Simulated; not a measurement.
# Mn3N4: a trial structure relaxed

Where does Mn3N4 go from the start given, structure listed in a database for this formula (P6_3/m, No. 176)?

Method: DFT PBE, scalar-relativistic, plane waves, PAW.

### Step 1. The starting structure

The structure is hexagonal, space group P6_3/m (No. 176). The conventional cell has a = 7.829 Å, b = 7.829 Å, c = 2.620 Å, α = 90.00°, β = 90.00°, γ = 120.00°. Mn (site symmetry m) has 5 N at 1.77 to 2.00 Å as nearest neighbours. N (site symmetry m) is surrounded by 3 Mn at 1.77 to 1.86 Å. Around N (site symmetry -6) lie 6 Mn at 2.00 Å.

Structure file:

```
CELL_PARAMETERS angstrom
7.82882 0.00000 0.00000
-3.91441 6.77996 0.00000
0.00000 0.00000 2.62006
ATOMIC_POSITIONS crystal
Mn 0.72975 0.17956 0.25000
Mn 0.44981 0.27025 0.25000
Mn 0.82044 0.55019 0.25000
Mn 0.27025 0.82044 0.75000
Mn 0.55019 0.72975 0.75000
Mn 0.17956 0.44981 0.75000
N 0.99036 0.31686 0.25000
N 0.32649 0.00964 0.25000
N 0.68314 0.67351 0.25000
N 0.00964 0.68314 0.75000
N 0.67351 0.99036 0.75000
N 0.31686 0.32649 0.75000
N 0.33333 0.66667 0.25000
N 0.66667 0.33333 0.75000
```

### Step 2. Quick check of gap, pressure and forces

input.yaml

```yaml
crystal:
  lattice:
    - [7.8288216823, 0.0, 0.0]
    - [-3.9144108411, 6.7799584586, 0.0]
    - [0.0, 0.0, 2.620056]
  atoms:
    - { symbol: Mn, position: [0.729752, 0.179559, 0.25], spin: 4.0 }
    - { symbol: Mn, position: [0.449807, 0.270248, 0.25], spin: 4.0 }
    - { symbol: Mn, position: [0.820441, 0.550193, 0.25], spin: 4.0 }
    - { symbol: Mn, position: [0.270248, 0.820441, 0.75], spin: 4.0 }
    - { symbol: Mn, position: [0.550193, 0.729752, 0.75], spin: 4.0 }
    - { symbol: Mn, position: [0.179559, 0.449807, 0.75], spin: 4.0 }
    - { symbol: "N", position: [0.990362, 0.316856, 0.25] }
    - { symbol: "N", position: [0.326494, 0.009638, 0.25] }
    - { symbol: "N", position: [0.683144, 0.673506, 0.25] }
    - { symbol: "N", position: [0.009638, 0.683144, 0.75] }
    - { symbol: "N", position: [0.673506, 0.990362, 0.75] }
    - { symbol: "N", position: [0.316856, 0.326494, 0.75] }
    - { symbol: "N", position: [0.33333333, 0.66666667, 0.25] }
    - { symbol: "N", position: [0.66666667, 0.33333333, 0.75] }
basis:
  ecutwfc: 420
kpoints:
  mp_grid: { grid: [3, 3, 6] }
hamiltonian:
  xc: pbe
scf:
  occupations: { method: gaussian, width: 0.1 }
  lower_state_search: "off"
output:
  forces: true
  stress: true
  eigenvalues: true
  populations: true
magnetization:
  spin_polarized: true
```

Started as:

```
$ dft run input.yaml --threads 1 --pin off --max-ram 2560MiB --backend cpu --events-out ev --progress --plain --runs-dir out
```

Standard output, cut to the lines that bear on the results:

```text
Warning: RAYON_NUM_THREADS=1 ignored (pool sized by the plan → 1); use --threads N
[...]
Pseudopotentials: kind: paw
Pseudopotential: Mn, paw, valence charge 15, recommended cutoff 420 eV (normal), Mn.paw
Pseudopotential: N, paw, valence charge 5, recommended cutoff 420 eV (normal), N.paw
Functional definition: PBE
[...]
Crystal: 14 atoms, lattice volume = 139.070 Å³
Basis set: ecut = 420 eV, 2751 PW (Γ), exchange–correlation on 108×108×36 points (8 copies of the dense FFT grid, shifted against one another)
Bands: 93, of which v1, the nominal top of the filled ones, is band 65 counted from 1 (64 counted from 0)
Symmetry: 12 space group operations
Space group: P63/m (ITA 176), of the structure as read, at distance tolerance 5.2e-5 Å
Magnetic group: BNS 176.143 (UNI 1373), of the structure as read, at distance tolerance 5.2e-5 Å
k-points: 12 of 54
[...]
WARN: the starting moments were not kept: the SCF closed with an absolute magnetisation of 7.0e-5 μB, where they sum to 24 μB in size (6 sites). That is at most 0.1 of that sum. Measured as dr2_m measures the in/out step, that magnetisation stands 8.7e-10 eV from none, at or under the [...]
  atom   7  N      0.08907493     0.30198349     0.00000000
  atom   8  N      0.21698790    -0.22813290     0.00000000
[...]
--- Stress (GPa, compression-positive) ---
       -2.385706       0.000000       0.000000
       -0.000000      -2.385706       0.000000
        0.000000       0.000000      -3.105387
  P = ⅓ Tr σ = -2.6256 GPa (-26.256 kbar)
--- Band table (eV; the first three rows and the last of 24) ---
[...]
--- Löwdin populations: 14 sites ---
  site symbol       q [e]    m [muB]
     0     Mn     14.1977    -0.0000
     1     Mn     14.1977    -0.0000
     2     Mn     14.1977    -0.0000
     3     Mn     14.1977    -0.0000
     4     Mn     14.1977    -0.0000
     5     Mn     14.1977    -0.0000
     6      N      5.4711     0.0000
     7      N      5.4711     0.0000
     8      N      5.4711     0.0000
     9      N      5.4711     0.0000
    10      N      5.4711     0.0000
    11      N      5.4711     0.0000
    12      N      5.7340     0.0000
    13      N      5.7340     0.0000
  spilling = 0.003997 (of n_electrons = 130.000000)
```

Run time: 55 s. Hardware: 1 thread of Arm Neoverse V2, shared host; peak memory 0.57 GiB.

By site:

| atom | Löwdin electrons |
| --- | --- |
| Mn1 | 14.20 |
| Mn2 | 14.20 |
| Mn3 | 14.20 |
| Mn4 | 14.20 |
| Mn5 | 14.20 |
| Mn6 | 14.20 |
| N7 | 5.47 |
| N8 | 5.47 |
| N9 | 5.47 |
| N10 | 5.47 |
| N11 | 5.47 |
| N12 | 5.47 |
| N13 | 5.73 |
| N14 | 5.73 |

The Löwdin counts miss 0.52 of the 130 electrons, which the atomic orbitals do not span, so they are no charges.

Read-out: pressure -2.6 GPa, largest force 0.72 eV/Å, gap on this mesh none (metal). Stress or forces are large, so a loose relaxation on a coarse mesh comes first.

(Continued in part 2 of 3.)
